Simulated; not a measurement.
# Be5H: what a guessed cell relaxes into

The task: take a trial cell of Be5H to zero force and stress.

Program: an electronic-structure code. Level of theory: DFT PBE, scalar-relativistic, plane waves, PAW. These are calculated values, not measurements.

## Step 1: The starting structure

The structure is hexagonal, space group P-62m (No. 189). The conventional cell has a = 4.071 Å, b = 4.071 Å, c = 3.741 Å, α = 90.00°, β = 90.00°, γ = 120.00°. Around Be (site symmetry -6) lie 9 Be at 2.33 to 2.35 Å and 3 H at 2.35 Å. Be (site symmetry m2m) has 10 Be at 2.23 to 2.41 Å and 2 H at 2.27 Å as nearest neighbours. H (site symmetry -62m) has 12 Be at 2.27 to 2.35 Å as nearest neighbours.

Coordinates:

```
CELL_PARAMETERS angstrom
4.07053 0.00000 0.00000
-2.03526 3.52518 0.00000
0.00000 0.00000 3.74085
ATOMIC_POSITIONS crystal
Be 0.66667 0.33333 0.50000
Be 0.31656 0.00000 0.00000
Be 0.68344 0.68344 0.00000
Be 0.00000 0.31656 0.00000
Be 0.33333 0.66667 0.50000
H 0.00000 0.00000 0.50000
```

Recipe of the guess: species swapped into a database cell of Mg5Cu (P-62m, No. 189), with Be on the Mg sites and H on the Cu sites. Lengths come from tabulated atomic sizes and are only a guess.

## Step 2: Probe: one point on a coarse mesh

input.yaml

```yaml
crystal:
  lattice:
    - [4.07052964, 0.0, 0.0]
    - [-2.03526482, 3.52518208, 0.0]
    - [0.0, 0.0, 3.74085449]
  atoms:
    - { symbol: Be, position: [0.66666667, 0.33333333, 0.5] }
    - { symbol: Be, position: [0.31656, 0.0, 0.0] }
    - { symbol: Be, position: [0.68344, 0.68344, 0.0] }
    - { symbol: Be, position: [0.0, 0.31656, 0.0] }
    - { symbol: Be, position: [0.33333333, 0.66666667, 0.5] }
    - { symbol: H, position: [0.0, 0.0, 0.5] }
basis:
  ecutwfc: 420
kpoints:
  mp_grid: { grid: [6, 6, 4] }
hamiltonian:
  xc: pbe
scf:
  occupations: { method: gaussian, width: 0.1 }
  lower_state_search: "off"
output:
  forces: true
  stress: true
  eigenvalues: true
```

Launch:

```
dft run input.yaml --threads 1 --pin off --max-ram 2048MiB --backend cpu --events-out ev --progress --plain --runs-dir out
```

The program printed, shortened:

```text
[...]
SCF converged after 6 iterations
Free energy (F): -476.892766 eV
[...]
E sigma→0 (E₀):  -476.889358 eV
Entropy (-TS):   -0.006816 eV (-1.136 meV/atom)
Fermi energy:    5.197100 eV
[...]
--- Forces (eV/Å), atoms counted from 1 ---
  atom   1  Be    -0.00000000     0.00000000     0.00000000
  atom   2  Be     0.47491356     0.00000000     0.00000000
  atom   3  Be    -0.23745678    -0.41128720     0.00000000
  atom   4  Be    -0.23745678     0.41128720     0.00000000
  atom   5  Be    -0.00000000    -0.00000000     0.00000000
  atom   6  H      0.00000000     0.00000000     0.00000000
[...]
--- Stress (GPa, compression-positive) ---
      -13.002701       0.000000       0.000000
        0.000000     -13.002701       0.000000
        0.000000       0.000000     -16.948570
  P = ⅓ Tr σ = -14.3180 GPa (-143.180 kbar)
--- Band table (eV; the first three rows and the last of 21) ---
  k-point 0: bands = ["-4.6467", "2.7435", "3.2967", "4.3485", "4.3485", "5.4103", "6.1779", "6.7580", "6.7580", "12.0116", "12.1817"]
[...]
```

Wall time 2.5 s (1 thread of Arm Neoverse N1, shared host); peak memory 0.28 GiB.

From the probe: pressure -14.3 GPa, largest force 0.47 eV/Å, gap on this mesh none (metal). A guess like this is first relaxed loosely on the coarse mesh.

## Step 3: A loose first relaxation

Edit input.yaml of step 2 so:

```diff
@@ -25 +25,6 @@
   eigenvalues: true
+relax:
+  adjacent_minimum: "off"
+  f_tol: 0.04
+  max_steps: 70
+  cell: { stress_tol: 0.4 }
```

Launch:

```
dft run input.yaml --threads 1 --pin off --max-ram 2048MiB --backend cpu --events-out ev --progress --plain --runs-dir out
```

The program printed:

```text
Warning: RAYON_NUM_THREADS=1 ignored (pool sized by the plan → 1); use --threads N
Engine: dft, aarch64-unknown-linux-gnu
Pseudopotentials: kind: paw
Pseudopotential: Be, paw, valence charge 2, recommended cutoff 420 eV (normal), Be.paw
Pseudopotential: H, paw, valence charge 1, recommended cutoff 420 eV (normal), H.paw
Functional definition: PBE
  parameter kappa = 0.804
  parameter beta = 0.06672455060314922
  exchange = pbe_x(kappa = kappa, mu = beta*pi^2/3)
  correlation = pbe_c(beta = beta)
Crystal: 6 atoms, lattice volume = 53.679 Å³
Basis set: ecut = 420 eV, 1033 PW (Γ), exchange–correlation on 60×60×54 points (8 copies of the dense FFT grid, shifted against one another)
Bands: 12, of which v1, the nominal top of the filled ones, is band 6 counted from 1 (5 counted from 0)
Symmetry: 12 space group operations
Space group: P-62m (ITA 189), of the structure as read, at distance tolerance 3.8e-5 Å
k-points: 21 of 144 (time reversal used)
Non-local potential: Be, projectors of the file, l = 0: 2, l = 1: 2, l = 2: 1
Non-local potential: H, projectors of the file, l = 0: 2, l = 1: 1
PAW form: soft (Blöchl's): semilocal exchange-correlation on the pseudo side does not see the compensation charge
PAW one-centre angular grid: Be, 110 points (default); XC on 64 Gauss nodes
PAW one-centre angular grid: H, 110 points (default); XC on 64 Gauss nodes
Initial density: superposition of atomic densities (neutral atoms: chi_scale 0, normalization atom), corrected by the library's trained network
Initial wavefunctions: pseudopotential atomic-orbital guess
Functional: x = pbe(κ = 0.804, μ = 0.2195149727645171), c = pbe(β = 0.06672455060314922)
SCF iter   1: F=—  HF=-476.893827 eV  |F-HF|=—  |Δ(HF+E_count)|=         —  Δρ=3.04e-3  dr2=6.79e-3  ethr=1.77e-3  ⟨swp⟩=5.3  Hψ=1590  notcnv=0
preconditioner: auto → none  [insulator: Δε(μ)=0.147 eV  Ē_g=8.532 eV  σ=0.100 eV  W_gap=0.66  n_scr=8 (ndim 8)  ℏωp=16.8 eV  f_vac=0.000  D(μ)=1.35/eV (n_scr^D=8)  ε∞_Penn≈4.9]
SCF iter   2: F=—  HF=-476.892635 eV  |F-HF|=—  |Δ(HF+E_count)|=   1.19e-3  Δρ=1.23e-3  dr2=6.26e-4  ethr=6.17e-5  ⟨swp⟩=1.1  Hψ=431  notcnv=0
SCF iter   3: F=—  HF=-476.892746 eV  |F-HF|=—  |Δ(HF+E_count)|=   1.11e-4  Δρ=4.93e-4  dr2=9.44e-5  ethr=5.69e-6  ⟨swp⟩=1.6  Hψ=267  notcnv=0
SCF iter   4: F=—  HF=-476.892765 eV  |F-HF|=—  |Δ(HF+E_count)|=   1.95e-5  Δρ=8.35e-5  dr2=2.36e-6  ethr=8.58e-7  ⟨swp⟩=1.8  Hψ=286  notcnv=0
iter 5 did not close the SCF: its close was put off for the readings that it lacked (scf_convergence_deferred on its scf_iter line)
SCF iter   5: F=-476.892766 eV  HF=-476.892766 eV  |F-HF|=2.96e-9  |Δ(HF+E_count)|=   1.16e-6  Δρ=6.06e-6  dr2=1.24e-8  ethr=2.15e-8  ⟨swp⟩=1.6  Hψ=261  notcnv=0
SCF iter   6: F=-476.892766 eV  HF=-476.892766 eV  |F-HF|=3.90e-11  |Δ(HF+E_count)|=   4.66e-9  Δρ=4.11e-7  dr2=9.57e-11  ethr=1.13e-10  ⟨swp⟩=4.5  Hψ=1016  notcnv=0
SCF 1 converged in 6 iterations: F = -476.892766 eV  dr2 = 9.57e-11
relax step   1: F+E_penalty+E_count = -476.89276637 eV  Δ(F+E_penalty+E_count) = +0.000e0 eV  max|allowed force component| = 4.749e-1 eV/Å  Δτ_max = 0.0000 Å  P = -14.318 GPa  Ω = 53.679 Å³  (6 SCF iters, dr2 threshold 1.00e-7 eV, accepted)
Crystal: 6 atoms, lattice volume = 47.351 Å³
Basis set: ecut = 420 eV, 947 PW (Γ), exchange–correlation on 60×60×54 points (8 copies of the dense FFT grid, shifted against one another)
Initial density: handed on by an earlier stage of this run
Initial wavefunctions: those handed on with the density
iter 1 solved again at ethr=8.67e-4 eV; its pass at ethr=3.10e-3 eV (dr2=9.53e-2 eV) is discarded
SCF iter   1: F=—  HF=-477.359749 eV  |F-HF|=—  |Δ(HF+E_count)|=         —  Δρ=9.49e-3  dr2=9.62e-2  ethr=8.67e-4  ⟨swp⟩=1.0  Hψ=1863  notcnv=0
preconditioner: auto → none  [metal: Δε(μ)=0.022 eV  Ē_g=9.336 eV  σ=0.100 eV  W_gap=0.12  n_scr=8 (ndim 8)  ℏωp=17.9 eV  f_vac=0.000  D(μ)=3.03/eV (n_scr^D=26)]
SCF iter   2: F=—  HF=-477.324785 eV  |F-HF|=—  |Δ(HF+E_count)|=   3.50e-2  Δρ=2.67e-3  dr2=2.77e-3  ethr=8.67e-4  ⟨swp⟩=2.6  Hψ=475  notcnv=0
SCF iter   3: F=—  HF=-477.323710 eV  |F-HF|=—  |Δ(HF+E_count)|=   1.07e-3  Δρ=1.03e-3  dr2=2.43e-4  ethr=2.52e-5  ⟨swp⟩=1.4  Hψ=373  notcnv=0
SCF iter   4: F=—  HF=-477.323509 eV  |F-HF|=—  |Δ(HF+E_count)|=   2.01e-4  Δρ=2.10e-4  dr2=3.38e-5  ethr=2.21e-6  ⟨swp⟩=2.0  Hψ=336  notcnv=0
SCF iter   5: F=-477.323497 eV  HF=-477.323497 eV  |F-HF|=7.65e-8  |Δ(HF+E_count)|=   1.24e-5  Δρ=3.45e-5  dr2=2.95e-7  ethr=5.45e-9  ⟨swp⟩=4.6  Hψ=1245  notcnv=0
SCF 2 converged in 5 iterations: F = -477.323497 eV  dr2 = 2.95e-7
relax step   2: F+E_penalty+E_count = -477.32349672 eV  Δ(F+E_penalty+E_count) = -4.307e-1 eV  max|allowed force component| = 1.292e-1 eV/Å  Δτ_max = 0.0315 Å  P = -4.691 GPa  Ω = 47.351 Å³  energy of the carried Pulay correction = +2.508e-3 eV  (5 SCF iters, dr2 threshold 6.00e-7 eV, accepted)
Crystal: 6 atoms, lattice volume = 44.696 Å³
Basis set: ecut = 420 eV, 875 PW (Γ), exchange–correlation on 60×60×54 points (8 copies of the dense FFT grid, shifted against one another)
iter 1 solved again at ethr=2.33e-4 eV; its pass at ethr=3.10e-3 eV (dr2=2.56e-2 eV) is discarded
SCF iter   1: F=—  HF=-477.367797 eV  |F-HF|=—  |Δ(HF+E_count)|=         —  Δρ=5.08e-3  dr2=2.57e-2  ethr=2.33e-4  ⟨swp⟩=1.0  Hψ=1755  notcnv=0
preconditioner: auto → none  [metal: Δε(μ)=0.024 eV  Ē_g=9.726 eV  σ=0.100 eV  W_gap=0.13  n_scr=8 (ndim 8)  ℏωp=18.4 eV  f_vac=0.000  D(μ)=3.03/eV (n_scr^D=26)]
SCF iter   2: F=—  HF=-477.358473 eV  |F-HF|=—  |Δ(HF+E_count)|=   9.32e-3  Δρ=1.30e-3  dr2=6.47e-4  ethr=2.33e-4  ⟨swp⟩=2.5  Hψ=356  notcnv=0
SCF iter   3: F=—  HF=-477.358212 eV  |F-HF|=—  |Δ(HF+E_count)|=   2.60e-4  Δρ=4.93e-4  dr2=4.45e-5  ethr=5.88e-6  ⟨swp⟩=1.9  Hψ=333  notcnv=0
SCF iter   4: F=—  HF=-477.358142 eV  |F-HF|=—  |Δ(HF+E_count)|=   7.03e-5  Δρ=1.06e-4  dr2=7.17e-6  ethr=4.04e-7  ⟨swp⟩=2.0  Hψ=358  notcnv=0
SCF iter   5: F=-477.358139 eV  HF=-477.358139 eV  |F-HF|=1.85e-8  |Δ(HF+E_count)|=   3.04e-6  Δρ=1.75e-5  dr2=6.14e-8  ethr=5.45e-9  ⟨swp⟩=2.9  Hψ=895  notcnv=0
the search or the solves at the SCF's close seem to have found levels that the self-consistency loop had missed (the run counts 1). By its estimate they hold under 1e-12 electrons; where the run keeps them, the occupations were computed again with them
SCF 3 converged in 5 iterations: F = -477.358139 eV  dr2 = 6.14e-8
relax step   3: F+E_penalty+E_count = -477.35813897 eV  Δ(F+E_penalty+E_count) = -3.464e-2 eV  max|allowed force component| = 4.139e-2 eV/Å  Δτ_max = 0.0128 Å  P = +1.338 GPa  Ω = 44.696 Å³  energy of the carried Pulay correction = +3.657e-3 eV  (5 SCF iters, dr2 threshold 6.00e-7 eV, accepted)
Crystal: 6 atoms, lattice volume = 45.248 Å³
Basis set: ecut = 420 eV, 887 PW (Γ), exchange–correlation on 60×60×54 points (8 copies of the dense FFT grid, shifted against one another)
iter 1 solved again at ethr=4.75e-6 eV; its pass at ethr=3.10e-3 eV (dr2=5.23e-4 eV) is discarded
SCF iter   1: F=—  HF=-477.360849 eV  |F-HF|=—  |Δ(HF+E_count)|=         —  Δρ=9.35e-4  dr2=5.31e-4  ethr=4.75e-6  ⟨swp⟩=1.9  Hψ=1630  notcnv=0
preconditioner: auto → none  [metal: Δε(μ)=0.012 eV  Ē_g=9.651 eV  σ=0.100 eV  W_gap=0.07  n_scr=8 (ndim 8)  ℏωp=18.3 eV  f_vac=0.000  D(μ)=3.09/eV (n_scr^D=26)]
SCF iter   2: F=—  HF=-477.360636 eV  |F-HF|=—  |Δ(HF+E_count)|=   2.13e-4  Δρ=3.14e-4  dr2=4.09e-5  ethr=4.75e-6  ⟨swp⟩=1.9  Hψ=331  notcnv=0
SCF iter   3: F=—  HF=-477.360623 eV  |F-HF|=—  |Δ(HF+E_count)|=   1.33e-5  Δρ=9.23e-5  dr2=3.76e-6  ethr=3.72e-7  ⟨swp⟩=2.0  Hψ=347  notcnv=0
SCF iter   4: F=-477.360622 eV  HF=-477.360622 eV  |F-HF|=7.29e-8  |Δ(HF+E_count)|=   1.15e-6  Δρ=3.78e-5  dr2=3.06e-7  ethr=5.45e-9  ⟨swp⟩=5.0  Hψ=1121  notcnv=0
SCF 4 converged in 4 iterations: F = -477.360622 eV  dr2 = 3.06e-7
relax step   4: F+E_penalty+E_count = -477.36062190 eV  Δ(F+E_penalty+E_count) = -2.483e-3 eV  max|allowed force component| = 7.261e-3 eV/Å  Δτ_max = 0.0058 Å  P = +0.022 GPa  Ω = 45.248 Å³  energy of the carried Pulay correction = +3.413e-3 eV  (4 SCF iters, dr2 threshold 6.00e-7 eV, accepted)
Basis set: ecut = 420 eV, 887 PW (Γ), exchange–correlation on 54×54×48 points (8 copies of the dense FFT grid, shifted against one another)
Initial wavefunctions: pseudopotential atomic-orbital guess (no wavefunctions were taken with the density)
iter 1 solved again at ethr=1.89e-8 eV; its pass at ethr=3.10e-3 eV (dr2=2.08e-6 eV) is discarded
SCF iter   1: F=—  HF=-477.358297 eV  |F-HF|=—  |Δ(HF+E_count)|=         —  Δρ=1.90e-4  dr2=2.30e-6  ethr=1.89e-8  ⟨swp⟩=2.9  Hψ=2148  notcnv=0
preconditioner: auto → none  [metal: Δε(μ)=0.012 eV  Ē_g=9.651 eV  σ=0.100 eV  W_gap=0.07  n_scr=8 (ndim 8)  ℏωp=18.3 eV  f_vac=0.000  D(μ)=3.08/eV (n_scr^D=26)]
SCF iter   2: F=—  HF=-477.358519 eV  |F-HF|=—  |Δ(HF+E_count)|=   2.22e-4  Δρ=9.26e-5  dr2=4.33e-7  ethr=1.89e-8  ⟨swp⟩=2.4  Hψ=341  notcnv=0
SCF iter   3: F=—  HF=-477.358522 eV  |F-HF|=—  |Δ(HF+E_count)|=   2.72e-6  Δρ=1.78e-5  dr2=5.32e-8  ethr=3.94e-9  ⟨swp⟩=2.1  Hψ=352  notcnv=0
SCF iter   4: F=-477.358522 eV  HF=-477.358522 eV  |F-HF|=1.63e-9  |Δ(HF+E_count)|=   7.07e-8  Δρ=2.49e-6  dr2=9.64e-10  ethr=3.49e-11  ⟨swp⟩=2.6  Hψ=838  notcnv=0
SCF 5 converged in 4 iterations: F = -477.358522 eV  dr2 = 9.64e-10
relax step   5: F+E_penalty+E_count = -477.35852191 eV  Δ(F+E_penalty+E_count) = +2.100e-3 eV  max|allowed force component| = 7.533e-3 eV/Å  Δτ_max = 0.0000 Å  P = -0.025 GPa  Ω = 45.248 Å³  stress off target by 1.26e-1 GPa  SCF on the basis re-selected at this cell (its energy is not comparable with the rows above)  (4 SCF iters)
basis re-selected at this cell: Δ(F+E_penalty+E_count) = +2.100e-3 eV, ΔP = -0.047 GPa vs the last step (what re-selecting the basis moved, of the pressure what is left beyond the Pulay correction that the steps carried, after the strain that the cell walked since its last selection, with what the two solves' SCF thresholds leave and, on support functions, any second-order correction that the steps lacked; it is no measure of the basis error at this ecutwfc). The dense FFT grid was sized anew with the basis: this SCF ran on 27×27×24 points, the steps before it on 30×30×27, so part of this shift can come from that change (see relax.cell in the input reference). This SCF's stress stands 1.26e-1 GPa from its target on what of the cell is left free (relax.cell.stress_tol is 4.00e-1 GPa) and its largest allowed force component is 7.53e-3 eV/Å (relax.f_tol is 4.00e-2 eV/Å): within both
SCF converged after 4 iterations
Free energy (F): -477.358522 eV
Harris-Foulkes:  -477.358522 eV  (|F-HF|=1.63e-9)
Internal energy: -477.343140 eV  (E = F + TS)
E sigma→0 (E₀):  -477.350831 eV
Entropy (-TS):   -0.015382 eV (-2.564 meV/atom)
Fermi energy:    6.420595 eV
--- Per-component energies (eV) ---
  E_band       = 24.812496
  E_kinetic    = 114.152297
  E_local      = 5.842257  (includes V_loc(G=0)·N_el)
  E_nonlocal   = 24.284502
  E_hartree    = 0.859093
  E_xc         = -106.223156
  E_vxc        = -113.545717  (∫ρ·V_xc dr)
  E_paw        = -298.293216  (= ΣΔE_a)
  E_vpaw       = -7.638191  (= ΣTr[D̂ρ^β])
  E_aug_tail   = -0.000831  (compensation charges beyond the density's cutoff)
  E_ewald      = -217.964085
  E_smearing   = -0.015382  (= −TS)
  E_closure    = -0.000000  (closes the sum)
  Σ components = -477.358522   (vs F -477.358522, Δ=0.00e0)
--- Forces (eV/Å), atoms counted from 1 ---
  atom   1  Be    -0.00000000     0.00000000    -0.00000000
  atom   2  Be     0.00753337    -0.00000000     0.00000000
  atom   3  Be    -0.00376668    -0.00652409     0.00000000
  atom   4  Be    -0.00376668     0.00652409     0.00000000
  atom   5  Be    -0.00000000    -0.00000000    -0.00000000
  atom   6  H      0.00000000    -0.00000000     0.00000000
  max |Σ_I F_I| component: 2.31e-16 eV/Å
--- Stress (GPa, compression-positive) ---
       -0.100381       0.000000      -0.000000
        0.000000      -0.100381       0.000000
       -0.000000       0.000000       0.126382
  P = ⅓ Tr σ = -0.0248 GPa (-0.248 kbar)
--- Band table (eV; the first three rows and the last of 21) ---
  k-point 0: bands = ["-4.2382", "3.6531", "4.6207", "5.4830", "5.4830", "6.4868", "8.3214", "8.3214", "8.3326", "14.2886", "14.8258", "14.8570"]
  k-point 1: bands = ["-3.6709", "0.8917", "5.9348", "6.0978", "6.0978", "6.3770", "8.2021", "8.2021", "9.7556", "12.6459", "12.6459", "13.9806"]
  k-point 2: bands = ["-2.2878", "-1.5454", "6.2710", "7.2461", "7.2461", "7.3741", "7.8934", "7.8934", "8.2723", "10.4409", "10.4409", "14.2832"]
  k-point 20: bands = ["0.0689", "1.2404", "1.2404", "2.3947", "2.3947", "2.5447", "10.3308", "13.6400", "13.6400", "13.6947", "14.9335", "14.9335"]
--- Relaxed structure (4 steps of the walk, 4 accepted, 1 SCFs on fresh bases) ---
  F+E_penalty+E_count = -477.35852191 eV   max|allowed force component| = 7.533e-3 eV/Å   (the final SCF, on the basis selected at the relaxed cell)
  cell:  # Å, volume = 45.2479 Å³
    - [3.850145238582093, 0.0, 0.0]
    - [-1.9250726192910466, 3.3343235848717914, 0.0]
    - [0.0, 0.0, 3.5246282648643033]
  atoms:
    - { symbol: Be, position: [0.6666666666666667, 0.3333333333333334, 0.5000000000000001] }
    - { symbol: Be, position: [0.3288717756296343, -2.0503946531643328e-19, 0.0] }
    - { symbol: Be, position: [0.6711282243703658, 0.6711282243703658, 0.0] }
    - { symbol: Be, position: [2.7755575615628914e-17, 0.3288717756296344, 0.0] }
    - { symbol: Be, position: [0.3333333333333334, 0.6666666666666669, 0.5000000000000001] }
    - { symbol: H, position: [7.504965308419026e-20, -2.050394653164329e-19, 0.5000000000000001] }
```

Wall time 14 s (1 thread of Arm Neoverse N1, shared host); peak memory 0.3 GiB.

The steps of the relaxation:

```
step  energy from step 1 (eV/cell)  largest force component (eV/Å)  pressure (GPa)  volume (Å³)
   1                        0.0000                          0.4749          -14.32        53.68
   2                       -0.4307                          0.1292           -4.69        47.35
   3                       -0.4654                          0.0414            1.34        44.70
   4                       -0.4679                          0.0073            0.02        45.25
   5                       -0.4658                          0.0075           -0.02        45.25
```

Step 1 is the start. Step 5 repeats the geometry before it on a plane-wave basis chosen anew for that cell, so its energy need not be comparable with the rows above.

|  | before | after | change |
| --- | --- | --- | --- |
| a (Å) | 4.071 | 3.850 | -5.4 % |
| b (Å) | 4.071 | 3.850 | -5.4 % |
| c (Å) | 3.741 | 3.525 | -5.8 % |
| volume (Å³/atom) | 8.95 | 7.54 | -15.7 % |
| shortest distance (Å) | 2.232 | 2.170 | -2.8 % |
| space group (0.01 Å) | P-62m | P-62m | same |

The run keeps the 12 symmetry operations of the start, so it could not have lowered the symmetry.

## Step 4: Another rough relaxation

The end of the coarse run is made exact in the group found at a tolerance of 0.06 Å and reduced to its primitive cell.

input.yaml

```yaml
crystal:
  lattice:
    - [3.8501452386, 0.0, 0.0]
    - [-1.9250726193, 3.3343235849, 0.0]
    - [0.0, 0.0, 3.5246282649]
  atoms:
    - { symbol: Be, position: [0.6666666667, 0.3333333333, 0.5] }
    - { symbol: Be, position: [0.3288717756, 0.0, 0.0] }
    - { symbol: Be, position: [0.6711282244, 0.6711282244, 0.0] }
    - { symbol: Be, position: [0.0, 0.3288717756, 0.0] }
    - { symbol: Be, position: [0.3333333333, 0.6666666667, 0.5] }
    - { symbol: H, position: [0.0, 0.0, 0.5] }
basis:
  ecutwfc: 420
kpoints:
  mp_grid: { grid: [6, 6, 6] }
hamiltonian:
  xc: pbe
scf:
  occupations: { method: gaussian, width: 0.1 }
  lower_state_search: "off"
output:
  forces: true
  stress: true
  eigenvalues: true
relax:
  adjacent_minimum: "off"
  f_tol: 0.04
  max_steps: 70
  cell: { stress_tol: 0.4 }
```

Launch:

```
dft run input.yaml --threads 1 --pin off --max-ram 2048MiB --backend cpu --events-out ev --progress --plain --runs-dir out
```

The program printed, shortened:

```text
[...]
relax step   4: F+E_penalty+E_count = -477.34399460 eV  Δ(F+E_penalty+E_count) = -6.698e-5 eV  max|allowed force component| = 9.796e-3 eV/Å  Δτ_max = 0.0000 Å  P = +0.056 GPa  Ω = 45.371 Å³  stress off target by 1.64e-1 GPa  SCF on the basis re-selected at this cell (its energy is not [...]
SCF converged after 3 iterations
Free energy (F): -477.343995 eV
[...]
E sigma→0 (E₀):  -477.339153 eV
Entropy (-TS):   -0.009683 eV (-1.614 meV/atom)
Fermi energy:    6.483758 eV
[...]
--- Forces (eV/Å), atoms counted from 1 ---
  atom   1  Be    -0.00000000     0.00000000     0.00000000
  atom   2  Be    -0.00979619     0.00000000     0.00000000
  atom   3  Be     0.00489809     0.00848375    -0.00000000
  atom   4  Be     0.00489809    -0.00848375     0.00000000
  atom   5  Be    -0.00000000    -0.00000000    -0.00000000
[...]
--- Relaxed structure (3 steps of the walk, 3 accepted, 1 SCFs on fresh bases) ---
  F+E_penalty+E_count = -477.34399460 eV   max|allowed force component| = 9.796e-3 eV/Å   (the final SCF, on the basis selected at the relaxed cell)
  cell:  # Å, volume = 45.3705 Å³
    - [3.851820211068846, 2.2543100421985554e-33, 2.1936170795239788e-33]
    - [-1.925910105534423, 3.335774153595959, 1.4025643023648812e-19]
    - [2.0081540517817702e-33, 1.482614886525096e-19, 3.5311074304094596]
  atoms:
    - { symbol: Be, position: [0.6666666666666667, 0.3333333333333333, 0.5000000000000001] }
    - { symbol: Be, position: [0.3315669423576903, 4.335520713096833e-20, -5.853152595791065e-35] }
    - { symbol: Be, position: [0.6684330576423096, 0.6684330576423098, -4.717794780367837e-20] }
    - { symbol: Be, position: [2.7755575615628914e-17, 0.33156694235769035, 4.717794780367816e-20] }
    - { symbol: Be, position: [0.3333333333333333, 0.6666666666666667, 0.5000000000000001] }
    - { symbol: H, position: [7.799766970811383e-20, 4.335520713096792e-20, 0.5000000000000001] }
```

Run time: 12 s. Hardware: 1 thread of Arm Neoverse N1, shared host; peak memory 0.3 GiB.

(Continued in part 2 of 2.)
